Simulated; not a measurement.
# SrCo2As2 (I4/mmm): equation of state

How stiff is SrCo2As2 (I4/mmm)? Energies and pressures are computed at volumes on both sides of the relaxed cell and fitted.

Method: DFT LDA, scalar-relativistic, plane waves, PAW.

**Experimental background.**

At room temperature, Rietveld refinement of laboratory powder data on crushed Sn-flux crystals gives a = 3.9471 ± 0.0004 Å, c = 11.801 ± 0.001 Å and an interlayer As–As distance of 3.333 ± 0.003 Å [1]. Synchrotron powder data in the same study give c = 11.773 ± 0.001 Å [1], so the real uncertainty in c is nearer 0.03 Å than the fitting errors. A self-flux crystal has a = 3.955 ± 0.003 Å and a shorter c than either powder refinement [3]. At 7 K, fits to two powder reflections give c = 11.79 ± 0.01 Å at ambient pressure and 11.38 ± 0.01 Å at 5.8 GPa, where the collapsed tetragonal phase first appears [2]. Linear compressibilities at 7 K, averaged over pressure, are 0.0011 ± 0.0003 GPa⁻¹ along a and 0.0057 ± 0.0005 GPa⁻¹ along c in the uncollapsed phase, against 0.0016 ± 0.0002 GPa⁻¹ along c in the collapsed one [2]. The first-order collapse sets in above about 6 GPa at 7 K, with coexistence up to about 18 GPa, and at or above about 6.8 GPa on compression at room temperature; the source finds the onset nearly independent of temperature [2]. These onsets need not equal the pressure at which the two enthalpies cross.

No long-range magnetic order is seen down to 1.3 K [1] or, by NMR on a Sn-flux crystal, down to 0.05 K [4]; the latter limit is also quoted, from a private communication, for a self-flux crystal [3]. The paramagnetic state nevertheless carries strong stripe-type antiferromagnetic correlations [1], which are argued to compete with in-plane ferromagnetism [4]. A static spin-polarised calculation omits these fluctuations and may therefore favour an ordered moment. The Curie–Weiss effective moment of 1.10 ± 0.06 μB per Co, fitted between 300 and 900 K and averaged over two treatments of the data [4], is not an ordered moment. Low-temperature heat capacity gives an electronic coefficient of 37.8 ± 0.1 mJ/mol K² and a Debye temperature of 251 ± 1 K for a Sn-flux crystal [1], but 49.2 ± 0.1 mJ/mol K² and 322 ± 1 K for a self-flux crystal [3]. The two crystals differ by far more than the fitting errors. Both electronic coefficients include many-body enhancement over the bare band value. The ⁷⁵As quadrupole frequency is 8.45 MHz at 1.6 K, against 10 MHz at 250 K [1], so the colder value is the better match for a ground-state field gradient. Photoemission at 90 K places the top of the zone-centre hole band about 400 meV below the Fermi level, a figure shared with CaCo₂As₂, and the bottom of the large electron pocket at X about 500 meV below it, a figure given jointly for several ACo₂As₂ compounds [5].

Sources

[1] "Crystallographic, Electronic, Thermal and Magnetic Properties of Single-Crystal SrCo2As2" (2013, arXiv:1306.5222)
[2] "Pressure-induced collapsed-tetragonal phase in SrCo2As2" (2015, arXiv:1510.00749)
[3] "Non-Fermi-liquid behaviors associated with a magnetic quantum-critical point in Sr(Co{1-x}Ni{x})2As2 single crystals" (2019, arXiv:1907.08238)
[4] "Competing magnetic phases and itinerant magnetic frustration in SrCo$_{2}$As$_{2}$" (2019, arXiv:1907.08718)
[5] "Electronic structure of $A$Co$_2$As$_2$ ($A=$ Ca, Sr, Ba, Eu) studied using angle-resolved photoemission spectroscopy and theoretical calculations" (2021, arXiv:2107.04961)

This is context; the session makes no direct comparison.

**1. The system as given**

Symmetry: I4/mmm, No. 139, tetragonal system. The conventional cell has a = 3.819 Å, b = 3.819 Å, c = 11.568 Å, α = 90.00°, β = 90.00°, γ = 90.00°. Sr (site symmetry 4/mmm) has 8 As at 3.17 Å and 8 Co at 3.47 Å as nearest neighbours. Co (site symmetry -4m2) is surrounded by 4 As at 2.27 Å. As (site symmetry 4mm) has 4 Co at 2.27 Å and 4 Sr at 3.17 Å as nearest neighbours.

As a file:

```cif
data_structure
_symmetry_space_group_name_H-M 'P 1'
_symmetry_Int_Tables_number 1
_cell_length_a 6.3831
_cell_length_b 6.3831
_cell_length_c 6.3831
_cell_angle_alpha 145.190
_cell_angle_beta 145.190
_cell_angle_gamma 50.051
_cell_volume 84.34
loop_
_atom_site_label
_atom_site_type_symbol
_atom_site_fract_x
_atom_site_fract_y
_atom_site_fract_z
_atom_site_occupancy
Sr1 Sr 0.00000 0.00000 0.00000 1
Co1 Co 0.75000 0.25000 0.50000 1
Co2 Co 0.25000 0.75000 0.50000 1
As1 As 0.35673 0.35673 0.00000 1
As2 As 0.64327 0.64327 0.00000 1
```

An earlier run at LDA left this cell at 16.868 Å³/atom and 0.00 GPa (14×14×14 mesh).

Volume factors to run: 0.980, 1.020, 0.960, 1.040.

**2. At 0.980 of the relaxed volume**

input.yaml reads:

```yaml
crystal:
  lattice:
    - [-1.8965053857, 1.8965053857, 5.7450330125]
    - [1.8965053857, -1.8965053857, 5.7450330125]
    - [1.8965053857, 1.8965053857, -5.7450330125]
  atoms:
    - { symbol: Sr, position: [0.0, 0.0, 0.0] }
    - { symbol: Co, position: [0.75, 0.25, 0.5], spin: 0.31 }
    - { symbol: Co, position: [0.25, 0.75, 0.5], spin: 0.31 }
    - { symbol: As, position: [0.356730582, 0.356730582, 0.0] }
    - { symbol: As, position: [0.643269418, 0.643269418, 0.0] }
basis:
  ecutwfc: 420
  ecutrho_ratio: 4
kpoints:
  mp_grid: { grid: [14, 14, 14] }
hamiltonian:
  xc: lda
scf:
  occupations: { method: gaussian, width: 0.05 }
output:
  forces: true
  stress: true
  eigenvalues: true
  populations: true
magnetization:
  spin_polarized: true
relax:
  f_tol: 0.01
  max_steps: 40
  cell: { stress_tol: 0.1, fix: [volume] }
```

Command:

```
$ dft run input.yaml --threads 2 --pin off --max-ram 5120MiB --backend cpu --events-out ev --progress --plain --runs-dir out
```

The log of the run:

```text
Warning: RAYON_NUM_THREADS=2 ignored (pool sized by the plan → 2); use --threads N
basis.fft_grid_basis auto: the FFT boxes are laid along the combinations [[1, 0, 1], [0, 1, 1], [0, 0, 1]] of the cell's own vectors, 3.793, 3.793 and 6.340 Å long. The dense box has 27×27×45 points. Along the cell's own vectors, as sized, it would have 45×45×45, 2.78 times as many. Of the 16 symmetry operations that the crystal satisfies within crystal.symmetry.tolerance (time reversal apart; of a slab, those that keep its plane) the dense box along the cell's own vectors carries 16, and the one as laid loses 12 of those. basis.fft_grid_basis: typed keeps the cell's own vectors: state it where this run's energies or levels are differenced outside the engine with another run's, or held beside a run that keeps those vectors.
Engine: dft, aarch64-unknown-linux-gnu
Pseudopotentials: kind: paw
Pseudopotential: Sr, paw, valence charge 10, recommended cutoff 420 eV (normal), Sr.paw
Pseudopotential: Co, paw, valence charge 17, recommended cutoff 420 eV (normal), Co.paw
Pseudopotential: As, paw, valence charge 15, recommended cutoff 420 eV (normal), As.paw
Functional definition: SPW92
  exchange = slater_x
  correlation = pw_c
Crystal: 5 atoms, lattice volume = 82.653 Å³
Basis set: ecut = 420 eV, 1607 PW (Γ), FFT grids on a1+a3, a2+a3, a3
Bands: 45, of which v1, the nominal top of the filled ones, is band 37 counted from 1 (36 counted from 0)
Symmetry: 16 space group operations
Space group: I4/mmm (ITA 139), of the structure as read, at distance tolerance 4.4e-5 Å
Magnetic group: BNS 139.531 (UNI 1191), of the structure as read, at distance tolerance 4.4e-5 Å
k-points: 244 of 2744
Non-local potential: Sr, projectors of the file, l = 0: 3, l = 1: 2, l = 2: 2
Non-local potential: Co, projectors of the file, l = 0: 3, l = 1: 2, l = 2: 3, l = 3: 1
Non-local potential: As, projectors of the file, l = 0: 2, l = 1: 2, l = 2: 3, l = 3: 1
PAW form: soft (Blöchl's): semilocal exchange-correlation on the pseudo side does not see the compensation charge
PAW frozen core: Sr, regenerated for the run's functional, and the local potential with it (the file was generated under x = pbe(κ = 0.804, μ = 0.2195149727645171), c = pbe(β = 0.06672455060314922))
PAW frozen core: Co, regenerated for the run's functional, and the local potential with it (the file was generated under x = pbe(κ = 0.804, μ = 0.2195149727645171), c = pbe(β = 0.06672455060314922))
PAW frozen core: As, regenerated for the run's functional, and the local potential with it (the file was generated under x = pbe(κ = 0.804, μ = 0.2195149727645171), c = pbe(β = 0.06672455060314922))
PAW one-centre angular grid: Sr, 110 points (default); XC on 64 Gauss nodes
PAW one-centre angular grid: Co, 590 points (default); XC on 64 Gauss nodes
PAW one-centre angular grid: As, 590 points (default); XC on 64 Gauss nodes
Initial density: superposition of atomic densities (chi_scale 0.1, normalization cell, long waves kept (reshape's long-wave potential 0.02 eV rms))
Starting moments: Σ|m| = 0.62 μB on 2 of 5 sites
Initial wavefunctions: pseudopotential atomic-orbital guess
Functional: x = slater, c = lda
SCF iter   1: F=—  HF=-23121.933413 eV  |F-HF|=—  |Δ(HF+E_count)|=         —  Δρ=8.54e-2 (↑8.54e-2 ↓7.21e-2)  dr2=1.73e1  dr2_m=3.82e-2  M=0.338 μB ∫|m|=0.448 μB  β_m=0.30  ethr=3.10e-3  ⟨swp⟩=7.7  Hψ=94647  notcnv=0  defer=33
Mixer restart at iter 1: flushing history
preconditioner: auto → Kerker (q_TF=auto, 2.678 Å⁻¹)  [metal: Δε(μ)=0.007 eV  Ē_g=9.266 eV  σ=0.050 eV  W_gap=0.08  n_scr=32 (ndim 8)  ℏωp=24.5 eV  f_vac=0.000  D(μ)=3.18/eV (n_scr^D=32)]
spin=Collinear: Kerker preconditioning applied to the charge; magnetization (m = ρ↑ − ρ↓) channel mixes plain (no charge-response kernel on spin).
SCF iter   2: F=—  HF=-23117.167313 eV  |F-HF|=—  |Δ(HF+E_count)|=    4.77e0  Δρ=1.58e-2 (↑1.47e-2 ↓1.58e-2)  dr2=1.24e0  dr2_m=1.84e-2  M=0.339 μB ∫|m|=0.425 μB  β_m=0.31  ethr=3.10e-3  ⟨swp⟩=3.0  Hψ=48486  notcnv=0  defer=1449
SCF iter   3: F=—  HF=-23118.096552 eV  |F-HF|=—  |Δ(HF+E_count)|=   9.29e-1  Δρ=1.54e-2 (↑1.14e-2 ↓1.54e-2)  dr2=5.54e-1  dr2_m=8.60e-3  M=0.377 μB ∫|m|=0.436 μB  β_m=0.63  ethr=1.67e-3  ⟨swp⟩=2.2  Hψ=28328  notcnv=0  defer=1358
SCF iter   4: F=—  HF=-23120.237037 eV  |F-HF|=—  |Δ(HF+E_count)|=    2.14e0  Δρ=2.28e-2 (↑2.28e-2 ↓1.90e-2)  dr2=1.34e0  dr2_m=4.74e-3  M=0.482 μB ∫|m|=0.509 μB  β_m=0.82  ethr=7.48e-4  ⟨swp⟩=2.8  Hψ=31884  notcnv=0  defer=1356
SCF iter   5: F=—  HF=-23120.695315 eV  |F-HF|=—  |Δ(HF+E_count)|=   4.58e-1  Δρ=5.23e-3 (↑4.26e-3 ↓5.23e-3)  dr2=4.48e-2  dr2_m=1.39e-3  M=0.542 μB ∫|m|=0.580 μB  β_m=0.82  ethr=7.48e-4  ⟨swp⟩=3.0  Hψ=48400  notcnv=0  defer=1346
SCF iter   6: F=—  HF=-23120.684146 eV  |F-HF|=—  |Δ(HF+E_count)|=         —  Δρ=2.74e-3 (↑2.74e-3 ↓1.72e-3)  dr2=3.35e-2  dr2_m=1.20e-3  M=0.553 μB ∫|m|=0.594 μB  β_m=0.82  ethr=6.06e-5  ⟨swp⟩=2.0  Hψ=41632  notcnv=0  defer=1360
Mixer restart at iter 6: flushing history
SCF iter   7: F=—  HF=-23120.684925 eV  |F-HF|=—  |Δ(HF+E_count)|=   7.79e-4  Δρ=2.49e-3 (↑2.49e-3 ↓2.36e-3)  dr2=1.16e-2  dr2_m=1.22e-5  M=0.544 μB ∫|m|=0.588 μB  β_m=0.72  ethr=4.53e-5  ⟨swp⟩=2.0  Hψ=38657  notcnv=0  defer=1353
SCF iter   8: F=—  HF=-23120.682804 eV  |F-HF|=—  |Δ(HF+E_count)|=   2.12e-3  Δρ=1.74e-3 (↑1.74e-3 ↓1.21e-3)  dr2=1.16e-2  dr2_m=6.80e-5  M=0.552 μB ∫|m|=0.596 μB  β_m=0.64  ethr=1.56e-5  ⟨swp⟩=2.0  Hψ=42596  notcnv=0  defer=1360
SCF iter   9: F=—  HF=-23120.680911 eV  |F-HF|=—  |Δ(HF+E_count)|=   1.89e-3  Δρ=1.22e-3 (↑1.22e-3 ↓5.54e-4)  dr2=1.50e-3  dr2_m=1.06e-4  M=0.539 μB ∫|m|=0.585 μB  β_m=0.58  ethr=1.56e-5  ⟨swp⟩=2.0  Hψ=30366  notcnv=0  defer=1364
SCF iter  10: F=—  HF=-23120.680963 eV  |F-HF|=—  |Δ(HF+E_count)|=   5.18e-5  Δρ=1.02e-3 (↑1.02e-3 ↓3.73e-4)  dr2=1.05e-3  dr2_m=9.33e-5  M=0.536 μB ∫|m|=0.582 μB  β_m=0.79  ethr=2.03e-6  ⟨swp⟩=2.0  Hψ=28775  notcnv=0  defer=1351
SCF iter  11: F=—  HF=-23120.681111 eV  |F-HF|=—  |Δ(HF+E_count)|=   1.48e-4  Δρ=2.07e-4 (↑1.01e-4 ↓2.07e-4)  dr2=7.87e-5  dr2_m=2.37e-6  M=0.534 μB ∫|m|=0.578 μB  β_m=0.80  ethr=1.41e-6  ⟨swp⟩=2.0  Hψ=28262  notcnv=0  defer=1348
SCF iter  12: F=—  HF=-23120.681124 eV  |F-HF|=—  |Δ(HF+E_count)|=   1.30e-5  Δρ=2.26e-4 (↑2.26e-4 ↓2.23e-4)  dr2=1.37e-4  dr2_m=2.04e-8  M=0.534 μB ∫|m|=0.578 μB  β_m=0.80  ethr=1.06e-7  ⟨swp⟩=1.5  Hψ=25503  notcnv=0  defer=1348
SCF iter  13: F=—  HF=-23120.681120 eV  |F-HF|=—  |Δ(HF+E_count)|=   3.18e-6  Δρ=6.65e-5 (↑2.87e-5 ↓6.65e-5)  dr2=6.20e-6  dr2_m=2.92e-7  M=0.532 μB ∫|m|=0.576 μB  β_m=0.90  ethr=1.06e-7  ⟨swp⟩=2.0  Hψ=26192  notcnv=0  defer=1348
SCF iter  14: F=—  HF=-23120.681120 eV  |F-HF|=—  |Δ(HF+E_count)|=   1.49e-7  Δρ=5.95e-6 (↑3.87e-6 ↓5.95e-6)  dr2=6.65e-8  dr2_m=7.92e-9  M=0.532 μB ∫|m|=0.576 μB  β_m=0.95  ethr=8.38e-9  ⟨swp⟩=2.0  Hψ=25812  notcnv=0  defer=1348
SCF iter  15: F=—  HF=-23120.681120 eV  |F-HF|=—  |Δ(HF+E_count)|=   2.78e-8  Δρ=5.73e-6 (↑5.73e-6 ↓3.98e-6)  dr2=6.36e-8  dr2_m=6.30e-10  M=0.532 μB ∫|m|=0.576 μB  β_m=0.97  ethr=8.98e-11  ⟨swp⟩=2.2  Hψ=29328  notcnv=0  defer=1348
SCF iter  16: F=-23120.681120 eV  HF=-23120.681120 eV  |F-HF|=4.22e-10  |Δ(HF+E_count)|=  8.44e-10  Δρ=4.62e-7 (↑4.62e-7 ↓2.73e-7)  dr2=5.06e-10  dr2_m=8.24e-12  M=0.532 μB ∫|m|=0.576 μB  ethr=8.60e-11  ⟨swp⟩=9.5  Hψ=88318  notcnv=0
SCF 1 converged in 16 iterations: F = -23120.681120 eV  dr2 = 5.06e-10
relax step   1: F+E_penalty+E_count = -23120.68112028 eV  Δ(F+E_penalty+E_count) = +0.000e0 eV  max|allowed force component| = 2.364e-1 eV/Å  Δτ_max = 0.0000 Å  P = +2.595 GPa  Ω = 82.653 Å³  fix = [volume]  reactions: volume +2.595 GPa  (16 SCF iters, dr2 threshold 1.00e-7 eV, accepted)
[... 16 lines left out ...]
relax step   2: F+E_penalty+E_count = -23120.68460372 eV  Δ(F+E_penalty+E_count) = -3.483e-3 eV  max|allowed force component| = 7.498e-2 eV/Å  Δτ_max = 0.0107 Å  P = +2.077 GPa  Ω = 82.653 Å³  energy of the carried Pulay correction = +2.931e-17 eV  fix = [volume]  reactions: volume +2.077 GPa  (9 SCF iters, dr2 threshold 5.00e-7 eV, accepted)
[... 13 lines left out ...]
relax step   3: F+E_penalty+E_count = -23120.68499192 eV  Δ(F+E_penalty+E_count) = -3.882e-4 eV  max|allowed force component| = 2.543e-3 eV/Å  Δτ_max = 0.0049 Å  P = +1.847 GPa  Ω = 82.653 Å³  fix = [volume]  reactions: volume +1.847 GPa  (9 SCF iters, dr2 threshold 3.51e-7 eV, accepted)
[... 13 lines left out ...]
relax step   4: F+E_penalty+E_count = -23120.68498444 eV  Δ(F+E_penalty+E_count) = +7.485e-6 eV  max|allowed force component| = 2.541e-3 eV/Å  Δτ_max = 0.0000 Å  P = +1.847 GPa  Ω = 82.653 Å³  fix = [volume]  reactions: volume +1.847 GPa  stress off target by 9.88e-3 GPa on what of the cell is left free  SCF on the basis re-selected at this cell (its energy is not comparable with the rows above)  (7 SCF iters)
basis re-selected at this cell: Δ(F+E_penalty+E_count) = +7.485e-6 eV, ΔP = -0.001 GPa vs the last step (what re-selecting the basis moved, of the pressure what is left beyond the Pulay correction that the steps carried, after the strain that the cell walked since its last selection, with what the two solves' SCF thresholds leave and, on support functions, any second-order correction that the steps lacked; it is no measure of the basis error at this ecutwfc). This SCF's stress stands 9.88e-3 GPa from its target on what of the cell is left free (relax.cell.stress_tol is 1.00e-1 GPa) and its largest allowed force component is 2.54e-3 eV/Å (relax.f_tol is 1.00e-2 eV/Å): within both
SCF converged after 7 iterations
Magnetization: 0.4992 μB (37.2496 up, 36.7504 down)
Absolute magnetization: 0.5428 μB (∫|ρ↑−ρ↓|, with the PAW one-centre terms)
Spin contamination: 0.0071 ħ² per cell (⟨S²⟩ above its minimum at these occupations)
Per-site moments (μB) at R_I (Å): [(0.006771463602676167, 1.2951338947320825), (0.24136728128281487, 0.9352660570223152), (0.24136728128281487, 0.9352660570223152), (-0.00033014247525470523, 0.9352660570223152), (-0.0003301424752544266, 0.9352660570223154)]
Free energy (F): -23120.684984 eV
Harris-Foulkes:  -23120.684984 eV  (|F-HF|=1.46e-11)
Internal energy: -23120.679515 eV  (E = F + TS)
E sigma→0 (E₀):  -23120.682250 eV
Entropy (-TS):   -0.005469 eV (-1.094 meV/atom)
Fermi energy:    14.212425 eV
--- Per-component energies (eV) ---
  E_band       = -1030.003788
  E_kinetic    = 1376.153972
  E_local      = -12591.807882  (includes V_loc(G=0)·N_el)
  E_nonlocal   = -195.162874
  E_hartree    = 5850.763029
  E_xc         = -650.295576
  E_vxc        = -737.560812  (∫ρ·V_xc dr)
  E_paw        = -9018.062569  (= ΣΔE_a)
  E_vpaw       = -583.151932  (= ΣTr[D̂ρ^β])
  E_aug_tail   = 0.000107  (compensation charges beyond the density's cutoff)
  E_ewald      = -7897.548819
  E_core_change = 5.281097  (= ΣΔE_core)
  E_smearing   = -0.005469  (= −TS)
  E_closure    = -0.000000  (closes the sum)
  Σ components = -23120.684984   (vs F -23120.684984, Δ=0.00e0)
--- Forces (eV/Å), atoms counted from 1 ---
  atom   1  Sr     0.00000000     0.00000000    -0.00000000
  atom   2  Co     0.00000000    -0.00000000     0.00000000
  atom   3  Co     0.00000000    -0.00000000     0.00000000
  atom   4  As    -0.00000000    -0.00000000     0.00254086
  atom   5  As    -0.00000000    -0.00000000    -0.00254086
  max |Σ_I F_I| component: 9.32e-18 eV/Å
--- Stress (GPa, compression-positive) ---
        1.841578       0.000000       0.000000
        0.000000       1.841578       0.000000
        0.000000       0.000000       1.856395
  P = ⅓ Tr σ = 1.8465 GPa (18.465 kbar)
--- Band table (eV; the first three rows and the last of 488) ---
  k-point 0 ↑: bands = ["-80.1045", "-80.0895", "-43.9299", "-43.9299", "-43.8532", "-43.8532", "-43.7085", "-43.6914", "-21.6183", "-21.6183", "-21.6176", "-21.6176", "-21.6085", "-21.6055", "-21.6026", "-21.6017", "-21.5897", "-21.5872", "-20.9190", "-3.1259", "-2.9431", "-2.9431", "0.8348", "3.1098", "7.9392", "10.0458", "10.2117", "10.2117", "10.8956", "11.0974", "11.0974", "12.5824", "12.6172", "13.2456", "13.3911", "13.3911", "13.7774", "14.7027", "16.3666", "16.3666", "17.3579", "17.5484", "18.8692", "19.0089", "19.3261"]
[... 3 lines left out ...]
--- Relaxed structure (3 steps of the walk, 3 accepted, 1 SCFs on fresh bases) ---
  F+E_penalty+E_count = -23120.68498444 eV   max|allowed force component| = 2.541e-3 eV/Å   (the final SCF, on the basis selected at the relaxed cell)
  cell:  # Å, volume = 82.6534 Å³
    - [-1.8992970372362805, 1.8992970372362805, 5.728156933376166]
    - [1.8992970372362805, -1.8992970372362805, 5.728156933376166]
    - [1.8992970372362805, 1.8992970372362805, -5.728156933376166]
  atoms:
    - { symbol: Sr, position: [1.8485549149117767e-35, -3.939088048299129e-35, -2.0905331333873524e-35] }
    - { symbol: Co, position: [0.7499999999999999, 0.25, 0.49999999999999994] }
    - { symbol: Co, position: [0.25, 0.7499999999999999, 0.49999999999999994] }
    - { symbol: As, position: [0.3580883750812989, 0.3580883750812989, -1.6158187207402888e-35] }
    - { symbol: As, position: [0.6419116249187009, 0.6419116249187009, -8.819670030531922e-35] }
--- Löwdin populations: 5 sites ---
  site symbol       q [e]    m [muB]
     0     Sr      8.3989     0.0007
     1     Co     16.6614     0.2391
     2     Co     16.6614     0.2391
     3     As     15.6853     0.0126
     4     As     15.6853     0.0126
  spilling = 0.012267 (of n_electrons = 74.000000)
```

Run time: 4.2 min. Hardware: 2 threads of Arm Neoverse V2, shared host; peak memory 1.3 GiB.

Relaxation path:

| step | energy from step 1 (meV/atom) | largest force component (eV/Å) | pressure (GPa) | volume (Å³/atom) |
| --- | --- | --- | --- | --- |
| 1 | 0.0 | 0.236 | 2.59 | 16.531 |
| 2 | -0.7 | 0.075 | 2.08 | 16.531 |
| 3 | -0.8 | 0.003 | 1.85 | 16.531 |
| 4 | -0.8 | 0.003 | 1.85 | 16.531 |

Step 1 is the start. Step 4 repeats the geometry before it on a plane-wave basis chosen anew for the final cell, which leaves the energy as it was. The run keeps the 16 symmetry operations that it found, so it can't reach a distortion that breaks them.

This gives: volume 16.531 Å³/atom, pressure 1.85 GPa, a metal on this mesh, moments in the atoms' spheres Co 0.24 μB.

(Continued in part 2 of 4.)
